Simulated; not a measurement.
# MnAs: a trial structure relaxed, part 2 of 2

Where does MnAs go from the start given, structure listed in a database for this formula (Pnma, No. 62)?

DFT PBE, scalar-relativistic, plane waves, PAW.

## (3) Relaxing cell and atoms

input.yaml reads:

```yaml
crystal:
  lattice:
    - [5.557221, 0.0, 0.0]
    - [0.0, 3.422675, 0.0]
    - [0.0, 0.0, 6.035142]
  atoms:
    - { symbol: Mn, position: [0.99671, 0.75, 0.810202], spin: 2.06 }
    - { symbol: Mn, position: [0.00329, 0.25, 0.189798], spin: 2.06 }
    - { symbol: Mn, position: [0.49671, 0.75, 0.689798], spin: 2.06 }
    - { symbol: Mn, position: [0.50329, 0.25, 0.310202], spin: 2.06 }
    - { symbol: As, position: [0.803526, 0.75, 0.418831], spin: -0.11 }
    - { symbol: As, position: [0.196474, 0.25, 0.581169], spin: -0.11 }
    - { symbol: As, position: [0.303526, 0.75, 0.081169], spin: -0.11 }
    - { symbol: As, position: [0.696474, 0.25, 0.918831], spin: -0.11 }
basis:
  ecutwfc: 420
kpoints:
  mp_grid: { grid: [8, 12, 6] }
hamiltonian:
  xc: pbe
scf:
  occupations: { method: gaussian, width: 0.1 }
output:
  forces: true
  stress: true
  eigenvalues: true
  populations: true
magnetization:
  spin_polarized: true
relax:
  adjacent_minimum: "off"
  f_tol: 0.01
  max_steps: 80
  cell: { stress_tol: 0.05 }
```

Started as:

```
dft run input.yaml --threads 1 --pin off --max-ram 2560MiB --backend cpu --events-out ev --progress --plain --runs-dir out
```

Log:

```text
Warning: RAYON_NUM_THREADS=1 ignored (pool sized by the plan → 1); use --threads N
Engine: dft, x86_64-unknown-linux-gnu
Pseudopotentials: kind: paw
Pseudopotential: Mn, paw, valence charge 15, recommended cutoff 420 eV (normal), Mn.paw
Pseudopotential: As, paw, valence charge 15, recommended cutoff 420 eV (normal), As.paw
Functional definition: PBE
  parameter kappa = 0.804
  parameter beta = 0.06672455060314922
  exchange = pbe_x(kappa = kappa, mu = beta*pi^2/3)
  correlation = pbe_c(beta = beta)
Crystal: 8 atoms, lattice volume = 114.792 Å³
Basis set: ecut = 420 eV, 2225 PW (Γ), exchange–correlation on 80×48×90 points (8 copies of the dense FFT grid, shifted against one another)
Bands: 78, of which v1, the nominal top of the filled ones, is band 60 counted from 1 (59 counted from 0)
Symmetry: 8 space group operations
Space group: Pnma (ITA 62), of the structure as read, at distance tolerance 4.9e-5 Å
Magnetic group: BNS 62.441 (UNI 539), of the structure as read, at distance tolerance 4.9e-5 Å
k-points: 140 of 576
Non-local potential: Mn, projectors of the file, l = 0: 3, l = 1: 2, l = 2: 3, l = 3: 1
Non-local potential: As, projectors of the file, l = 0: 2, l = 1: 2, l = 2: 3, l = 3: 1
PAW form: soft (Blöchl's): semilocal exchange-correlation on the pseudo side does not see the compensation charge
PAW one-centre angular grid: Mn, 590 points (default); XC on 64 Gauss nodes
PAW one-centre angular grid: As, 590 points (default); XC on 64 Gauss nodes
Initial density: superposition of atomic densities (chi_scale 0.1, normalization cell)
Starting moments: Σ|m| = 8.68 μB on 8 of 8 sites
Initial wavefunctions: pseudopotential atomic-orbital guess
Functional: x = pbe(κ = 0.804, μ = 0.2195149727645171), c = pbe(β = 0.06672455060314922)
iter 1 solved again at ethr=1.42e-3 eV; its pass at ethr=3.10e-3 eV (dr2=1.70e0 eV) is discarded
SCF iter   1: F=—  HF=-35013.395820 eV  |F-HF|=—  |Δ(HF+E_count)|=         —  Δρ=2.46e-2 (↑2.38e-2 ↓2.46e-2)  dr2=1.72e0  dr2_m=1.55e-1  M=7.169 μB ∫|m|=8.312 μB  β_m=0.30  ethr=1.42e-3  ⟨swp⟩=1.5  Hψ=92768  notcnv=0
Mixer restart at iter 1: flushing history
preconditioner: auto → Kerker (q_TF=auto, 2.749 Å⁻¹)  [metal: Δε(μ)=0.004 eV  Ē_g=7.928 eV  σ=0.100 eV  W_gap=0.02  n_scr=38 (ndim 8)  ℏωp=24.0 eV  f_vac=0.000  D(μ)=4.32/eV (n_scr^D=38)]
spin=Collinear: Kerker preconditioning applied to the charge; magnetization (m = ρ↑ − ρ↓) channel mixes plain (no charge-response kernel on spin).
SCF iter   2: F=—  HF=-35016.503535 eV  |F-HF|=—  |Δ(HF+E_count)|=    3.11e0  Δρ=1.82e-2 (↑1.82e-2 ↓1.58e-2)  dr2=1.18e0  dr2_m=1.07e-1  M=7.236 μB ∫|m|=8.462 μB  β_m=0.49  ethr=1.42e-3  ⟨swp⟩=2.0  Hψ=26859  notcnv=0
SCF iter   3: F=—  HF=-35020.131529 eV  |F-HF|=—  |Δ(HF+E_count)|=    3.63e0  Δρ=1.54e-2 (↑1.54e-2 ↓1.09e-2)  dr2=1.04e0  dr2_m=4.35e-2  M=7.245 μB ∫|m|=8.563 μB  β_m=0.64  ethr=9.86e-4  ⟨swp⟩=2.0  Hψ=26762  notcnv=0  defer=77
SCF iter   4: F=—  HF=-35021.988084 eV  |F-HF|=—  |Δ(HF+E_count)|=    1.86e0  Δρ=4.12e-3 (↑4.12e-3 ↓3.60e-3)  dr2=1.50e-1  dr2_m=8.72e-4  M=7.207 μB ∫|m|=8.654 μB  β_m=0.78  ethr=8.64e-4  ⟨swp⟩=3.0  Hψ=35134  notcnv=0  defer=2023
SCF iter   5: F=—  HF=-35021.933401 eV  |F-HF|=—  |Δ(HF+E_count)|=         —  Δρ=5.84e-3 (↑5.84e-3 ↓4.36e-3)  dr2=9.46e-2  dr2_m=7.40e-4  M=7.195 μB ∫|m|=8.671 μB  β_m=0.78  ethr=1.25e-4  ⟨swp⟩=2.0  Hψ=31647  notcnv=0  defer=2344
Mixer restart at iter 5: flushing history
SCF iter   6: F=—  HF=-35021.991075 eV  |F-HF|=—  |Δ(HF+E_count)|=   5.77e-2  Δρ=4.35e-3 (↑4.35e-3 ↓1.77e-3)  dr2=6.58e-3  dr2_m=7.91e-3  M=7.310 μB ∫|m|=8.813 μB  β_m=0.69  ethr=7.88e-5  ⟨swp⟩=2.1  Hψ=43103  notcnv=0  defer=2340
SCF iter   7: F=—  HF=-35021.980329 eV  |F-HF|=—  |Δ(HF+E_count)|=   1.07e-2  Δρ=1.76e-3 (↑1.11e-3 ↓1.76e-3)  dr2=1.14e-2  dr2_m=1.49e-4  M=7.272 μB ∫|m|=8.767 μB  β_m=0.83  ethr=5.48e-6  ⟨swp⟩=2.0  Hψ=40839  notcnv=0  defer=2340
SCF iter   8: F=—  HF=-35021.981219 eV  |F-HF|=—  |Δ(HF+E_count)|=   8.90e-4  Δρ=1.48e-3 (↑1.48e-3 ↓2.93e-4)  dr2=2.02e-3  dr2_m=4.85e-4  M=7.315 μB ∫|m|=8.826 μB  β_m=0.92  ethr=5.48e-6  ⟨swp⟩=2.1  Hψ=39512  notcnv=0  defer=2340
SCF iter   9: F=—  HF=-35021.981076 eV  |F-HF|=—  |Δ(HF+E_count)|=   1.43e-4  Δρ=7.57e-4 (↑7.57e-4 ↓1.81e-4)  dr2=6.82e-4  dr2_m=1.00e-4  M=7.310 μB ∫|m|=8.821 μB  β_m=0.76  ethr=1.69e-6  ⟨swp⟩=2.0  Hψ=31090  notcnv=0  defer=2336
SCF iter  10: F=—  HF=-35021.980794 eV  |F-HF|=—  |Δ(HF+E_count)|=   2.83e-4  Δρ=2.34e-4 (↑2.34e-4 ↓5.31e-5)  dr2=6.65e-5  dr2_m=1.08e-5  M=7.305 μB ∫|m|=8.816 μB  β_m=0.84  ethr=5.69e-7  ⟨swp⟩=2.0  Hψ=34197  notcnv=0  defer=2336
SCF iter  11: F=—  HF=-35021.980774 eV  |F-HF|=—  |Δ(HF+E_count)|=   1.98e-5  Δρ=4.76e-5 (↑4.76e-5 ↓2.39e-5)  dr2=5.97e-6  dr2_m=1.95e-7  M=7.304 μB ∫|m|=8.814 μB  β_m=0.92  ethr=5.54e-8  ⟨swp⟩=2.9  Hψ=37626  notcnv=0  defer=2336
SCF iter  12: F=—  HF=-35021.980774 eV  |F-HF|=—  |Δ(HF+E_count)|=   5.38e-7  Δρ=1.09e-5 (↑1.09e-5 ↓5.72e-6)  dr2=2.93e-7  dr2_m=9.36e-9  M=7.303 μB ∫|m|=8.814 μB  β_m=0.96  ethr=4.98e-9  ⟨swp⟩=2.0  Hψ=27138  notcnv=0  defer=2336
SCF iter  13: F=—  HF=-35021.980774 eV  |F-HF|=—  |Δ(HF+E_count)|=   4.67e-8  Δρ=2.78e-6 (↑2.78e-6 ↓2.38e-6)  dr2=2.94e-8  dr2_m=1.74e-10  M=7.303 μB ∫|m|=8.814 μB  β_m=0.98  ethr=2.44e-10  ⟨swp⟩=2.0  Hψ=27289  notcnv=0  defer=2336
SCF iter  14: F=-35021.980774 eV  HF=-35021.980774 eV  |F-HF|=3.40e-9  |Δ(HF+E_count)|=   6.13e-9  Δρ=9.34e-7 (↑9.34e-7 ↓8.57e-7)  dr2=3.90e-9  dr2_m=1.08e-11  M=7.303 μB ∫|m|=8.814 μB  ethr=2.45e-11  ⟨swp⟩=7.1  Hψ=85591  notcnv=0
SCF 1 converged in 14 iterations: F = -35021.980774 eV  dr2 = 3.90e-9
relax step   1: F+E_penalty+E_count = -35021.98077446 eV  Δ(F+E_penalty+E_count) = +0.000e0 eV  max|allowed force component| = 2.517e-2 eV/Å  Δτ_max = 0.0000 Å  P = -0.711 GPa  Ω = 114.792 Å³  (14 SCF iters, dr2 threshold 1.00e-7 eV, accepted)
[... 16 lines left out ...]
relax step   2: F+E_penalty+E_count = -35021.98312675 eV  Δ(F+E_penalty+E_count) = -2.352e-3 eV  max|allowed force component| = 1.463e-2 eV/Å  Δτ_max = 0.0066 Å  P = -0.157 GPa  Ω = 114.234 Å³  energy of the carried Pulay correction = +1.468e-4 eV  (7 SCF iters, dr2 threshold 8.00e-7 eV, accepted)
[... 13 lines left out ...]
relax step   3: F+E_penalty+E_count = -35021.98328482 eV  Δ(F+E_penalty+E_count) = -1.581e-4 eV  max|allowed force component| = 2.690e-3 eV/Å  Δτ_max = 0.0015 Å  P = -0.008 GPa  Ω = 114.114 Å³  energy of the carried Pulay correction = +1.786e-4 eV  (8 SCF iters, dr2 threshold 7.59e-8 eV, accepted)
[... 13 lines left out ...]
relax step   4: F+E_penalty+E_count = -35021.98310716 eV  Δ(F+E_penalty+E_count) = +1.777e-4 eV  max|allowed force component| = 2.688e-3 eV/Å  Δτ_max = 0.0000 Å  P = -0.008 GPa  Ω = 114.114 Å³  stress off target by 4.59e-2 GPa  SCF on the basis re-selected at this cell (its energy is not comparable with the rows above)  (8 SCF iters)
basis re-selected at this cell: Δ(F+E_penalty+E_count) = +1.777e-4 eV, ΔP = -0.000 GPa vs the last step (what re-selecting the basis moved, of the pressure what is left beyond the Pulay correction that the steps carried, after the strain that the cell walked since its last selection, with what the two solves' SCF thresholds leave and, on support functions, any second-order correction that the steps lacked; it is no measure of the basis error at this ecutwfc). This SCF's stress stands 4.59e-2 GPa from its target on what of the cell is left free (relax.cell.stress_tol is 5.00e-2 GPa) and its largest allowed force component is 2.69e-3 eV/Å (relax.f_tol is 1.00e-2 eV/Å): within both
SCF converged after 8 iterations
Magnetization: 7.2343 μB (63.6171 up, 56.3829 down)
Absolute magnetization: 8.7006 μB (∫|ρ↑−ρ↓|, with the PAW one-centre terms)
Spin contamination: 0.2415 ħ² per cell (⟨S²⟩ above its minimum at these occupations)
Per-site moments (μB) at R_I (Å): [(1.8765078458190665, 0.9729501012611033), (1.8765078458190667, 0.972950101261103), (1.876507845819068, 0.9729501012611033), (1.8765078458190683, 0.9729501012611033), (-0.09977903295431077, 0.9729501012611033), (-0.09977903295431041, 0.9729501012611033), (-0.09977903295431047, 0.9729501012611033), (-0.09977903295431065, 0.972950101261103)]
Free energy (F): -35021.983107 eV
Harris-Foulkes:  -35021.983107 eV  (|F-HF|=7.28e-12)
Internal energy: -35021.960547 eV  (E = F + TS)
E sigma→0 (E₀):  -35021.971827 eV
Entropy (-TS):   -0.022561 eV (-2.820 meV/atom)
Fermi energy:    16.253850 eV
--- Per-component energies (eV) ---
  E_band       = -1479.851172
  E_kinetic    = 1651.867452
  E_local      = -12743.986966  (includes V_loc(G=0)·N_el)
  E_nonlocal   = -1710.016215
  E_hartree    = 6256.632075
  E_xc         = -778.176142
  E_vxc        = -908.608573  (∫ρ·V_xc dr)
  E_paw        = -12549.993836  (= ΣΔE_a)
  E_vpaw       = -282.371385  (= ΣTr[D̂ρ^β])
  E_aug_tail   = -0.000003  (compensation charges beyond the density's cutoff)
  E_ewald      = -15148.286911
  E_smearing   = -0.022561  (= −TS)
  E_closure    = -0.000000  (closes the sum)
  Σ components = -35021.983107   (vs F -35021.983107, Δ=0.00e0)
--- Forces (eV/Å), atoms counted from 1 ---
  atom   1  Mn     0.00268815    -0.00000000    -0.00251381
  atom   2  Mn    -0.00268815     0.00000000     0.00251381
  atom   3  Mn     0.00268815     0.00000000     0.00251381
  atom   4  Mn    -0.00268815    -0.00000000    -0.00251381
  atom   5  As     0.00255407    -0.00000000    -0.00078311
  atom   6  As    -0.00255407     0.00000000     0.00078311
  atom   7  As     0.00255407    -0.00000000     0.00078311
  atom   8  As    -0.00255407     0.00000000    -0.00078311
  max |Σ_I F_I| component: 6.07e-18 eV/Å
--- Stress (GPa, compression-positive) ---
       -0.045888       0.000000      -0.000000
        0.000000      -0.007402       0.000000
       -0.000000       0.000000       0.029387
  P = ⅓ Tr σ = -0.0080 GPa (-0.080 kbar)
--- Band table (eV; the first three rows and the last of 280) ---
  k-point 0 ↑: bands = ["-63.9495", "-63.9411", "-63.9404", "-63.9320", "-32.7972", "-32.7877", "-32.7701", "-32.7610", "-32.7565", "-32.7401", "-32.7306", "-32.7246", "-32.6693", "-32.6274", "-32.6163", "-32.5973", "-19.7127", "-19.7109", "-19.7044", "-19.7032", "-19.6996", "-19.6968", "-19.6849", "-19.6834", "-19.6696", "-19.6640", "-19.6637", "-19.6618", "-19.6511", "-19.6494", "-19.6484", "-19.6476", "-19.6465", "-19.6463", "-19.6450", "-19.6441", "1.9480", "4.2451", "5.2654", "5.3118", "9.3283", "9.5665", "11.6711", "11.6898", "11.9088", "12.4829", "12.5286", "12.9274", "13.0076", "13.4986", "13.7898", "13.8761", "14.1624", "14.3972", "14.5180", "14.6158", "14.6806", "14.6962", "14.8106", "15.0535", "15.2282", "15.2819", "15.4775", "15.9400", "16.6496", "17.1848", "18.6626", "18.7132", "18.9139", "19.3412", "19.5861", "20.8022", "21.6857", "21.9460", "22.3318", "22.9849", "23.8236", "24.8087"]
[... 3 lines left out ...]
--- Relaxed structure (3 steps of the walk, 3 accepted, 1 SCFs on fresh bases) ---
  F+E_penalty+E_count = -35021.98310716 eV   max|allowed force component| = 2.688e-3 eV/Å   (the final SCF, on the basis selected at the relaxed cell)
  cell:  # Å, volume = 114.1137 Å³
    - [5.542951262267834, 1.0322918373791376e-33, 2.047291436305257e-18]
    - [6.357853078906957e-34, 3.425151412859146, -3.0517694778753393e-34]
    - [2.2233584976170972e-18, -5.381130884540171e-34, 6.010586469156208]
  atoms:
    - { symbol: Mn, position: [0.9965096045773664, 0.75, 0.8108716214157793] }
    - { symbol: Mn, position: [0.0034903954226335318, 0.25, 0.18912837858422077] }
    - { symbol: Mn, position: [0.4965096045773663, 0.75, 0.6891283785842207] }
    - { symbol: Mn, position: [0.5034903954226335, 0.25, 0.31087162141577923] }
    - { symbol: As, position: [0.804276150028944, 0.75, 0.4181344300585069] }
    - { symbol: As, position: [0.1957238499710559, 0.25, 0.5818655699414932] }
    - { symbol: As, position: [0.3042761500289441, 0.75, 0.08186556994149308] }
    - { symbol: As, position: [0.6957238499710559, 0.25, 0.918134430058507] }
--- Löwdin populations: 8 sites ---
  site symbol       q [e]    m [muB]
     0     Mn     14.5574     2.0301
     1     Mn     14.5574     2.0301
     2     Mn     14.5574     2.0301
     3     Mn     14.5574     2.0301
     4     As     15.2487    -0.2087
     5     As     15.2487    -0.2087
     6     As     15.2487    -0.2087
     7     As     15.2487    -0.2087
  spilling = 0.006465 (of n_electrons = 120.000000)
```

Run time: 14 min. Hardware: 1 thread of Intel Xeon Platinum 8488C (Sapphire Rapids), shared host; peak memory 1.8 GiB.

Relaxation path:

```csv
step,energy from step 1 (eV/cell),largest force component (eV/Å),pressure (GPa),volume (Å³)
1,0.0000,0.0252,-0.71,114.79
2,-0.0024,0.0146,-0.16,114.23
3,-0.0025,0.0027,-0.01,114.11
4,-0.0023,0.0027,-0.01,114.11
```

Step 1 is the start. Step 4 repeats the geometry before it on a plane-wave basis chosen anew for that cell, so its energy need not be comparable with the rows above.

|  | before | after | change |
| --- | --- | --- | --- |
| a (Å) | 5.557 | 5.543 | -0.3 % |
| b (Å) | 3.423 | 3.425 | +0.1 % |
| c (Å) | 6.035 | 6.011 | -0.4 % |
| volume (Å³/atom) | 14.35 | 14.26 | -0.6 % |
| shortest distance (Å) | 2.363 | 2.359 | -0.2 % |
| space group (0.01 Å) | Pnma | Pnma | same |

The run keeps the 8 symmetry operations of the start, so it could not have lowered the symmetry.

Site by site:

```csv
atom,moment in the atom's sphere (μB),Löwdin electrons
Mn1,1.88,14.56
Mn2,1.88,14.56
Mn3,1.88,14.56
Mn4,1.88,14.56
As5,-0.10,15.25
As6,-0.10,15.25
As7,-0.10,15.25
As8,-0.10,15.25
```

The Löwdin counts miss 0.78 of the 120 electrons, which the atomic orbitals do not span, so they are no charges.

## (4) A run with other settings

input.yaml reads:

```yaml
crystal:
  lattice:
    - [5.5429512623, 0.0, 0.0]
    - [0.0, 3.4251514129, 0.0]
    - [0.0, 0.0, 6.0105864692]
  atoms:
    - { symbol: Mn, position: [0.9965096046, 0.75, 0.8108716214], spin: 2.06 }
    - { symbol: Mn, position: [0.0034903954, 0.25, 0.1891283786], spin: 2.06 }
    - { symbol: Mn, position: [0.4965096046, 0.75, 0.6891283786], spin: 2.06 }
    - { symbol: Mn, position: [0.5034903954, 0.25, 0.3108716214], spin: 2.06 }
    - { symbol: As, position: [0.80427615, 0.75, 0.4181344301], spin: -0.11 }
    - { symbol: As, position: [0.19572385, 0.25, 0.5818655699], spin: -0.11 }
    - { symbol: As, position: [0.30427615, 0.75, 0.0818655699], spin: -0.11 }
    - { symbol: As, position: [0.69572385, 0.25, 0.9181344301], spin: -0.11 }
basis:
  ecutwfc: 420
kpoints:
  mp_grid: { grid: [8, 12, 6] }
hamiltonian:
  xc: pbe
scf:
  occupations: { method: gaussian, width: 0.1 }
  lower_state_search: "off"
  n_extra_bands: 2
output:
  forces: true
  eigenvalues: true
  stress: true
magnetization:
  spin_polarized: true
```

Started as:

```
dft run input.yaml --threads 1 --pin off --max-ram 2560MiB --backend cpu --events-out ev --progress --plain --runs-dir out
```

Log:

```text
Error: inconsistent input (scf.n_extra_bands): n_bands = 62 cannot host the net starting moment |Σ_I m_I| = 7.8000 μB: with N_el = 120 the majority spin channel must hold (N_el + |M|)/2 = 63.9000 electrons at no more than one per band — at least 64 bands (62 bands cap the reachable moment at 2·n_bands − N_el = 4.0000 μB); raise scf.n_extra_bands until at least 64 bands are solved (omitted, it auto-derives to 78) or lower the seeds (crystal.atoms[].spin / magnetization.per_species / magnetization.initial_magnetization)
```

It took 0.09 s on 1 thread of Intel Xeon Platinum 8488C (Sapphire Rapids), shared host; peak memory 0.086 GiB.

## (5) What went wrong

Nothing was computed: the input was turned down at the start. The line that matters: «inconsistent input (scf.n_extra_bands): n_bands = 62 cannot host the net starting moment |Σ_I m_I| = 7.8000 μB: with N_el = 120 the majority spin channel must hold (N_el + |M|)/2 = 63.9000 electrons at no more than one per band ...»

The suspect setting: scf.n_extra_bands is 2. 

Remedy: delete scf.n_extra_bands (the default then holds).

## (6) Results

This closing draws on all 2 parts. Changes of volume or cell count from the first structure of part 1.

Formation energies count from the elements, computed with the same settings in runs not shown here.

```
                          quantity                                                                      value
                              cell  a = 5.543 Å, b = 3.425 Å, c = 6.011 Å, α = 90.00°, β = 90.00°, γ = 90.00°
                       space group                                                              Pnma (No. 62)
                            volume                                                              14.26 Å³/atom
                   gap on the mesh                                                               none (metal)
formation energy from the elements                                                             -0.249 eV/atom
                    largest moment                                                                    1.88 μB
```

**Reading.** The space group stayed Pnma, and from the first guess the volume went from 14.35 to 14.26 Å³/atom. With -0.25 eV/atom it lies under the elements, which doesn't yet make it stable against other compounds of them.
